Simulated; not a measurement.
# C₁₂H₂₂: a spread of methods and bases, part 2 of 2

Gaussian basis; the settings change from run to run. The steps go on from the part before.

### 6 PBE0-DH/def2-SVPD

Options: atoms shaken by 0.08 Å, relativity set to none.

File in.yaml:

```yaml
crystal:
  periodic: [false, false, false]
  atoms:
    - {symbol: C, position_ang: [-0.300909, 0.738744, 3.409948]}
    - {symbol: C, position_ang: [-0.937254, -0.367490, 2.798109]}
    - {symbol: C, position_ang: [-0.115006, -0.755226, 1.723697]}
    - {symbol: C, position_ang: [-0.294966, 0.249801, 0.375182]}
    - {symbol: C, position_ang: [0.734616, 0.112769, -0.631335]}
    - {symbol: C, position_ang: [0.415994, 0.721895, -1.966791]}
    - {symbol: C, position_ang: [-0.608166, 0.299751, -2.784088]}
    - {symbol: C, position_ang: [-0.260205, -1.121197, -3.106012]}
    - {symbol: C, position_ang: [0.027153, -2.071729, -1.813328]}
    - {symbol: C, position_ang: [1.040945, -1.356958, -0.873270]}
    - {symbol: C, position_ang: [-0.445973, 1.795231, 0.924722]}
    - {symbol: C, position_ang: [0.373353, 1.709710, 2.303672]}
    - {symbol: H, position_ang: [0.488677, 0.773417, 4.165641]}
    - {symbol: H, position_ang: [-0.915528, 1.562624, 3.868637]}
    - {symbol: H, position_ang: [-0.878485, -1.134059, 3.569086]}
    - {symbol: H, position_ang: [-1.851138, -0.199616, 2.575002]}
    - {symbol: H, position_ang: [-0.401177, -1.690061, 1.251714]}
    - {symbol: H, position_ang: [0.939393, -0.942952, 1.619679]}
    - {symbol: H, position_ang: [-1.202127, -0.111410, 0.029030]}
    - {symbol: H, position_ang: [1.720006, 0.573121, -0.161821]}
    - {symbol: H, position_ang: [1.501498, 0.883554, -2.506852]}
    - {symbol: H, position_ang: [0.259859, 1.945044, -1.678304]}
    - {symbol: H, position_ang: [-1.629088, 0.364770, -2.173295]}
    - {symbol: H, position_ang: [-0.802337, 0.892256, -3.630829]}
    - {symbol: H, position_ang: [0.462704, -1.314470, -3.600275]}
    - {symbol: H, position_ang: [-1.357128, -1.459368, -3.707275]}
    - {symbol: H, position_ang: [0.307665, -2.912176, -2.236220]}
    - {symbol: H, position_ang: [-0.925404, -2.033004, -1.294584]}
    - {symbol: H, position_ang: [1.421647, -1.957514, -0.252840]}
    - {symbol: H, position_ang: [1.915910, -1.287245, -1.659553]}
    - {symbol: H, position_ang: [-1.155588, 1.982564, 1.108312]}
    - {symbol: H, position_ang: [0.028252, 2.269495, 0.341525]}
    - {symbol: H, position_ang: [0.493351, 2.911984, 2.605416]}
    - {symbol: H, position_ang: [1.665840, 1.376714, 2.233796]}
basis:
  gaussian: {orbitals: def2-SVPD}
hamiltonian: {xc: {name: PBE0-DH}, pseudopotentials: {relativity: none}}
output: {forces: true}
```

Launch:

```
$ dft run in.yaml --threads 11 --pin off --events-out ev --progress --plain --max-ram 174080MiB --backend cuda --devices 0, --max-vram 75GiB
```

What it wrote, shortened:

```text
Functional definition: PBE0-DH
  name "PBE0-DH"
  cite "Brémond & Adamo, J. Chem. Phys. 135, 024106 (2011) doi:10.1063/1.3604569"
  cite "Perdew, Burke & Ernzerhof, Phys. Rev. Lett. 77, 3865 (1996) doi:10.1103/PhysRevLett.77.3865"
[...]
4162 factors; integrals over basis functions are off by at most 1.2e-3 eV
[...]
mean field -12758.68879321 eV, -468.8731650007 hartree, gradient 6.8e-6 eV, S^2 0.000000; 0 other end points of the search recorded, 0 dependent functions left out
12 core orbitals not correlated: weight in the atoms' cores, before any rotation towards them, 1.000 or more for the frozen orbitals, at most 0.000 for the correlated occupied ones
reference -12758.68883049 eV, -468.8731663707 hartree; 35, 35 occupied and 369, 369 virtual orbitals, 4162 factors
second order -60.92044586 eV of doubles, -0.00000000 eV of singles
[...]
Atom 24 at     0.462704    -1.314470    -3.600275 Å, force     9.757130    -1.605957    -7.669336 eV/Å
Atom 25 at    -1.357128    -1.459368    -3.707275 Å, force     3.518793    -0.003370     1.532672 eV/Å
Atom 26 at     0.307665    -2.912176    -2.236220 Å, force     1.459290    -4.923705    -1.374460 eV/Å
Atom 27 at    -0.925404    -2.033004    -1.294584 Å, force    -0.470383    -1.132046     0.167682 eV/Å
Atom 28 at     1.421647    -1.957514    -0.252840 Å, force     2.683617    -4.609619     6.180824 eV/Å
Atom 29 at     1.915910    -1.287245    -1.659553 Å, force    -0.814364    -0.040793     1.480963 eV/Å
Atom 30 at    -1.155588     1.982564     1.108312 Å, force   -31.782468     8.596321     7.630243 eV/Å
Atom 31 at     0.028252     2.269495     0.341525 Å, force     6.274688     7.533676    -8.274382 eV/Å
Atom 32 at     0.493351     2.911984     2.605416 Å, force    -0.416207    -3.265479    -0.000799 eV/Å
Atom 33 at     1.665840     1.376714     2.233796 Å, force    -4.094643     0.922445    -0.512365 eV/Å
Dipole moment:    -0.063722    -0.049576    -0.009954 e Å
```

Run time: 24 s. Hardware: 1 × H100 with 11 threads of AMD EPYC 7R13, shared host; peak host memory 4.2 GiB.

Largest force 33.797 eV/Å, dipole 0.39 D.

### 7 HF/STO-3G

File in.yaml:

```yaml
crystal:
  periodic: [false, false, false]
  atoms:
    - {symbol: C, position_ang: [-0.223950, 0.884136, 3.380840]}
    - {symbol: C, position_ang: [-0.864973, -0.373160, 2.782496]}
    - {symbol: C, position_ang: [-0.119006, -0.811847, 1.532600]}
    - {symbol: C, position_ang: [-0.279637, 0.213261, 0.401910]}
    - {symbol: C, position_ang: [0.823452, 0.086118, -0.662988]}
    - {symbol: C, position_ang: [0.520630, 0.896614, -1.927997]}
    - {symbol: C, position_ang: [-0.602660, 0.294914, -2.764543]}
    - {symbol: C, position_ang: [-0.316747, -1.155936, -3.124365]}
    - {symbol: C, position_ang: [-0.014092, -1.981177, -1.881743]}
    - {symbol: C, position_ang: [1.118937, -1.358223, -1.077262]}
    - {symbol: C, position_ang: [-0.338673, 1.639551, 0.988569]}
    - {symbol: C, position_ang: [0.431926, 1.742016, 2.295795]}
    - {symbol: H, position_ang: [0.523985, 0.602579, 4.128430]}
    - {symbol: H, position_ang: [-0.982208, 1.468791, 3.910661]}
    - {symbol: H, position_ang: [-0.888920, -1.177144, 3.522764]}
    - {symbol: H, position_ang: [-1.909282, -0.173150, 2.517225]}
    - {symbol: H, position_ang: [-0.467953, -1.793270, 1.201531]}
    - {symbol: H, position_ang: [0.944034, -0.933650, 1.776638]}
    - {symbol: H, position_ang: [-1.244830, 0.012666, -0.076459]}
    - {symbol: H, position_ang: [1.739385, 0.493055, -0.211586]}
    - {symbol: H, position_ang: [1.431199, 0.932629, -2.538436]}
    - {symbol: H, position_ang: [0.282778, 1.934471, -1.679859]}
    - {symbol: H, position_ang: [-1.548490, 0.351240, -2.213416]}
    - {symbol: H, position_ang: [-0.745188, 0.889585, -3.672016]}
    - {symbol: H, position_ang: [0.550811, -1.194268, -3.795731]}
    - {symbol: H, position_ang: [-1.157618, -1.585724, -3.677203]}
    - {symbol: H, position_ang: [0.246641, -3.006444, -2.161476]}
    - {symbol: H, position_ang: [-0.916166, -2.052245, -1.262020]}
    - {symbol: H, position_ang: [1.351020, -1.972495, -0.204391]}
    - {symbol: H, position_ang: [2.024632, -1.356188, -1.696469]}
    - {symbol: H, position_ang: [-1.379982, 1.926683, 1.170217]}
    - {symbol: H, position_ang: [0.047802, 2.362500, 0.266625]}
    - {symbol: H, position_ang: [0.500242, 2.782942, 2.622838]}
    - {symbol: H, position_ang: [1.462885, 1.411125, 2.128803]}
basis:
  gaussian: {orbitals: STO-3G}
hamiltonian: {xc: {name: HF}}
output: {forces: true}
```

Launch:

```
$ dft run in.yaml --threads 11 --pin off --events-out ev --progress --plain --max-ram 174080MiB --backend cpu
```

What it wrote, shortened:

```text
Functional definition: HF
  name "HF"
  cite "Fock, Z. Phys. 61, 126 (1930) doi:10.1007/BF01340294"
  parent pbe
[...]
1192 factors; integrals over basis functions are off by at most 4.7e-5 eV
[...]
mean field -12566.09280022 eV, -461.7953928043 hartree, gradient 3.9e-5 eV, S^2 0.000000; 0 other end points of the search recorded, 0 dependent functions left out
[...]
reference -12566.09280022 eV, -461.7953928043 hartree; 47, 47 occupied and 35, 35 virtual orbitals, 1192 factors
Total energy: -12566.09280022 eV, -461.7953928043 hartree
Atom 0 at    -0.223950     0.884136     3.380840 Å, force    -0.017948     0.265474     1.224786 eV/Å
Atom 1 at    -0.864973    -0.373160     2.782496 Å, force    -1.156689    -0.477955     0.524193 eV/Å
Atom 2 at    -0.119006    -0.811847     1.532600 Å, force     0.987741    -1.174409    -0.067051 eV/Å
[...]
Atom 24 at     0.550811    -1.194268    -3.795731 Å, force    -0.308958     0.021740     0.242728 eV/Å
Atom 25 at    -1.157618    -1.585724    -3.677203 Å, force     0.164554     0.122525     0.216253 eV/Å
Atom 26 at     0.246641    -3.006444    -2.161476 Å, force     0.001180     0.295920     0.010871 eV/Å
Atom 27 at    -0.916166    -2.052245    -1.262020 Å, force     0.330610     0.051180    -0.227320 eV/Å
Atom 28 at     1.351020    -1.972495    -0.204391 Å, force    -0.124029     0.160271    -0.274531 eV/Å
Atom 29 at     2.024632    -1.356188    -1.696469 Å, force    -0.328258     0.021593     0.201662 eV/Å
Atom 30 at    -1.379982     1.926683     1.170217 Å, force     0.312233    -0.168650    -0.039229 eV/Å
Atom 31 at     0.047802     2.362500     0.266625 Å, force    -0.037793    -0.214073     0.294191 eV/Å
Atom 32 at     0.500242     2.782942     2.622838 Å, force    -0.131883    -0.235825    -0.065443 eV/Å
Atom 33 at     1.462885     1.411125     2.128803 Å, force    -0.350999     0.060934     0.076189 eV/Å
Dipole moment:     0.003747     0.002753    -0.002728 e Å
```

Run time: 1.3 s. Hardware: 11 threads of AMD EPYC 7R13, shared host; peak memory 2.1 GiB.

Largest force 1.536 eV/Å, dipole 0.03 D.

### 8 HSE06/cc-pVDZ

Options: charge +1, multiplicity 2, a grid of angular degree 47, D3(BJ) with three-body dispersion, the search for lower states set to off.

Changes to in.yaml since step 7:

```diff
@@ -38,4 +38,6 @@
 basis:
-  gaussian: {orbitals: STO-3G}
-hamiltonian: {xc: {name: HF}}
-output: {forces: true}
+  gaussian: {orbitals: cc-pVDZ, final_grid: {core_spheres: 20, valence_spheres: 16, degree: 47}}
+total_charge: 1
+magnetization: {spin_polarized: true, initial_magnetization: 1}
+hamiltonian: {xc: {name: HSE06}, dispersion: d3bjatm}
+scf: {lower_state_search: off}
```

Launch:

```
$ dft run in.yaml --threads 11 --pin off --events-out ev --progress --plain --max-ram 174080MiB --backend cuda --devices 0, --max-vram 75GiB
```

What it wrote, shortened:

```text
Functional definition: HSE06
  name "HSE06"
  cite "Heyd, Scuseria & Ernzerhof, J. Chem. Phys. 118, 8207 (2003) doi:10.1063/1.1564060"
  cite "Krukau, Vydrov, Izmaylov & Scuseria, J. Chem. Phys. 125, 224106 (2006) doi:10.1063/1.2404663"
  cite "Heyd & Scuseria, J. Chem. Phys. 120, 7274 (2004) doi:10.1063/1.1668634"
  cite "Ernzerhof & Perdew, J. Chem. Phys. 109, 3313 (1998) doi:10.1063/1.476928"
  cite "Perdew, Burke & Ernzerhof, Phys. Rev. Lett. 77, 3865 (1996) doi:10.1103/PhysRevLett.77.3865"
  parent pbe
[...]
  # The whole range is PBE's own exchange, as in plane waves. The composition of these papers is wPBEh.
[...]
3544 factors; their error is unknown
208 factors; integrals over basis functions are off by at most 1.9e-7 eV
[...]
mean field -12779.10765594 eV, -469.6235443657 hartree, gradient 4.7e-6 eV, S^2 0.751518; 0 other end points of the search recorded, 0 dependent functions left out
reference -12779.10770998 eV, -469.6235463516 hartree; 47, 46 occupied and 231, 232 virtual orbitals, 3544 factors
Total energy: -12779.79756194 eV, -469.6488979433 hartree
Checks for a lower state left out: stability, starts, cluster_reference, orbital_swaps, neighbouring_geometries, increment
```

Wall time 23 s (1 × H100 with 11 threads of AMD EPYC 7R13, shared host); peak host memory 2.1 GiB.

⟨S²⟩ 0.752.

### 9 CAM-B3LYP/def2-mTZVP

Set apart from the defaults: finite nuclei, D4 dispersion.

Changes to in.yaml since step 8:

```diff
@@ -38,6 +38,4 @@
 basis:
-  gaussian: {orbitals: cc-pVDZ, final_grid: {core_spheres: 20, valence_spheres: 16, degree: 47}}
-total_charge: 1
-magnetization: {spin_polarized: true, initial_magnetization: 1}
-hamiltonian: {xc: {name: HSE06}, dispersion: d3bjatm}
-scf: {lower_state_search: off}
+  gaussian: {orbitals: def2-mTZVP, nuclear_model: gaussian}
+hamiltonian: {xc: {name: CAM-B3LYP}, dispersion: d4}
+output: {forces: true}
```

Launched as before.

What it wrote, shortened:

```text
Functional definition: CAM-B3LYP
  name "CAM-B3LYP"
  cite "Yanai, Tew & Handy, Chem. Phys. Lett. 393, 51 (2004) doi:10.1016/j.cplett.2004.06.011"
  cite "Iikura, Tsuneda, Yanai & Hirao, J. Chem. Phys. 115, 3540 (2001) doi:10.1063/1.1383587"
  cite "Becke, Phys. Rev. A 38, 3098 (1988) doi:10.1103/PhysRevA.38.3098"
  cite "Lee, Yang & Parr, Phys. Rev. B 37, 785 (1988) doi:10.1103/PhysRevB.37.785"
  cite "Vosko, Wilk & Nusair, Can. J. Phys. 58, 1200 (1980) doi:10.1139/p80-159"
[...]
  # Exact exchange under (alpha + beta erf(omega r))/r, Becke's under what is left of 1/r.
[...]
2905 factors; integrals over basis functions are off by at most 1.0e-3 eV
840 factors; integrals over basis functions are off by at most 7.4e-6 eV
[...]
mean field -12799.60991291 eV, -470.3769884121 hartree, gradient 2.1e-5 eV, S^2 0.000000; 0 other end points of the search recorded, 0 dependent functions left out
[...]
Atom 24 at     0.550811    -1.194268    -3.795731 Å, force    -0.065418    -0.002465     0.035153 eV/Å
Atom 25 at    -1.157618    -1.585724    -3.677203 Å, force     0.052123     0.025632     0.033085 eV/Å
Atom 26 at     0.246641    -3.006444    -2.161476 Å, force    -0.018419     0.061737     0.017890 eV/Å
Atom 27 at    -0.916166    -2.052245    -1.262020 Å, force     0.064123    -0.008361    -0.051779 eV/Å
Atom 28 at     1.351020    -1.972495    -0.204391 Å, force    -0.005845     0.042651    -0.089742 eV/Å
Atom 29 at     2.024632    -1.356188    -1.696469 Å, force    -0.058371    -0.010672     0.052238 eV/Å
Atom 30 at    -1.379982     1.926683     1.170217 Å, force     0.072446    -0.012440    -0.018847 eV/Å
Atom 31 at     0.047802     2.362500     0.266625 Å, force    -0.042391    -0.048041     0.088610 eV/Å
Atom 32 at     0.500242     2.782942     2.622838 Å, force    -0.002828    -0.062673    -0.020735 eV/Å
Atom 33 at     1.462885     1.411125     2.128803 Å, force    -0.071222     0.039034     0.020314 eV/Å
Dipole moment:    -0.004227    -0.000636     0.001312 e Å
```

Run time: 20 s. Hardware: 1 × H100 with 11 threads of AMD EPYC 7R13, shared host; peak host memory 2.1 GiB.

Largest force 0.159 eV/Å, dipole 0.02 D.

### 10 SVWN5/cc-pVDZ

Set apart from the defaults: charge -1, multiplicity 2.

Changes to in.yaml since step 9:

```diff
@@ -38,4 +38,6 @@
 basis:
-  gaussian: {orbitals: def2-mTZVP, nuclear_model: gaussian}
-hamiltonian: {xc: {name: CAM-B3LYP}, dispersion: d4}
+  gaussian: {orbitals: cc-pVDZ}
+total_charge: -1
+magnetization: {spin_polarized: true, initial_magnetization: 1}
+hamiltonian: {xc: {name: SVWN5}}
 output: {forces: true}
```

Same command.

What it wrote, shortened:

```text
Functional definition: SVWN5
  name "SVWN5"
  cite "Dirac, Proc. Camb. Phil. Soc. 26, 376 (1930) doi:10.1017/S0305004100016108"
  cite "Slater, Phys. Rev. 81, 385 (1951) doi:10.1103/PhysRev.81.385"
  cite "Vosko, Wilk & Nusair, Can. J. Phys. 58, 1200 (1980) doi:10.1139/p80-159"
[...]
3436 factors; their error is unknown
[...]
mean field -12681.46633165 eV, -466.0352918814 hartree, gradient 1.2e-5 eV, S^2 0.750288; 5 other end points of the search recorded, 0 dependent functions left out
[...]
reference -12681.46638968 eV, -466.0352940140 hartree; 48, 47 occupied and 230, 231 virtual orbitals, 3436 factors
Total energy: -12681.46638968 eV, -466.0352940140 hartree
Atom 0 at    -0.223950     0.884136     3.380840 Å, force    -0.022667    -0.297227    -1.125734 eV/Å
Atom 1 at    -0.864973    -0.373160     2.782496 Å, force     0.853297     0.653151    -0.359983 eV/Å
[...]
Atom 24 at     0.550811    -1.194268    -3.795731 Å, force     0.561417    -0.009584    -0.419333 eV/Å
Atom 25 at    -1.157618    -1.585724    -3.677203 Å, force    -0.780910    -0.398450    -0.473028 eV/Å
Atom 26 at     0.246641    -3.006444    -2.161476 Å, force     0.252918    -0.948909    -0.273467 eV/Å
Atom 27 at    -0.916166    -2.052245    -1.262020 Å, force    -0.577238    -0.051089     0.429868 eV/Å
Atom 28 at     1.351020    -1.972495    -0.204391 Å, force     0.152810    -0.534682     0.760684 eV/Å
Atom 29 at     2.024632    -1.356188    -1.696469 Å, force     0.573314    -0.000723    -0.442476 eV/Å
Atom 30 at    -1.379982     1.926683     1.170217 Å, force    -0.747479     0.211690     0.178255 eV/Å
Atom 31 at     0.047802     2.362500     0.266625 Å, force     0.386556     0.665522    -0.719497 eV/Å
Atom 32 at     0.500242     2.782942     2.622838 Å, force    -0.015928     1.040506     0.321645 eV/Å
Atom 33 at     1.462885     1.411125     2.128803 Å, force     0.686772    -0.244872    -0.155345 eV/Å
Dipole moment:     0.081978    -0.027012    -0.116813 e Å
```

Run time: 23 s. Hardware: 1 × H100 with 11 threads of AMD EPYC 7R13, shared host; peak host memory 2.1 GiB.

Largest force 1.303 eV/Å, ⟨S²⟩ 0.750.

### 11 All runs side by side

| level | charge | multiplicity | geometry | functions | energy (eV) | time |
| --- | --- | --- | --- | --- | --- | --- |
| RPBE/aug-pcseg-2 | 0 | 1 | shaken | 1058 | -12811.886 | 49 s |
| PBEsol/x2c-TZVPPall | 0 | 1 | relaxed, point charge | 680 | -12739.978 | 39 s |
| CCSD(T)/6-31G* | -1 | 2 | shaken | 224 | -12720.600 | 2.6 min |
| PBE0-DH/cc-pVTZ | 0 | 3 | relaxed, point charge | 668 | -12789.331 | 83 s |
| PBE0-DH/def2-SVPD | 0 | 1 | shaken | 416 | -12766.304 | 24 s |
| HF/STO-3G | 0 | 1 | relaxed | 82 | -12566.093 | 1.3 s |
| HSE06/cc-pVDZ | 1 | 2 | relaxed | 278 | -12779.798 | 23 s |
| CAM-B3LYP/def2-mTZVP | 0 | 1 | relaxed | 294 | -12800.488 | 20 s |
| SVWN5/cc-pVDZ | -1 | 2 | relaxed | 278 | -12681.466 | 23 s |

### 12 Summary of results

This closing draws on all 2 parts.

| quantity | value |
| --- | --- |
| runs | 9 |
| quickest | HF/STO-3G, 1.3 s |
| slowest | CCSD(T)/6-31G*, 2.6 min |
| spread of total energies, same state and geometry | 234.4 eV |
| dipole, same state and geometry | 0.02 to 0.03 D |

In words: CCSD(T)/6-31G* took 117 times as long as HF/STO-3G. The jobs differ in tasks and options as well as level. The totals spread over 234 eV; they can't be compared across methods or bases. At the PBE0-D4/def2-TZVP geometry and in the same state, runs without warnings or point charges leave forces up to 1.54 eV/Å (HF/STO-3G), against 33.8 eV/Å where the atoms were moved.
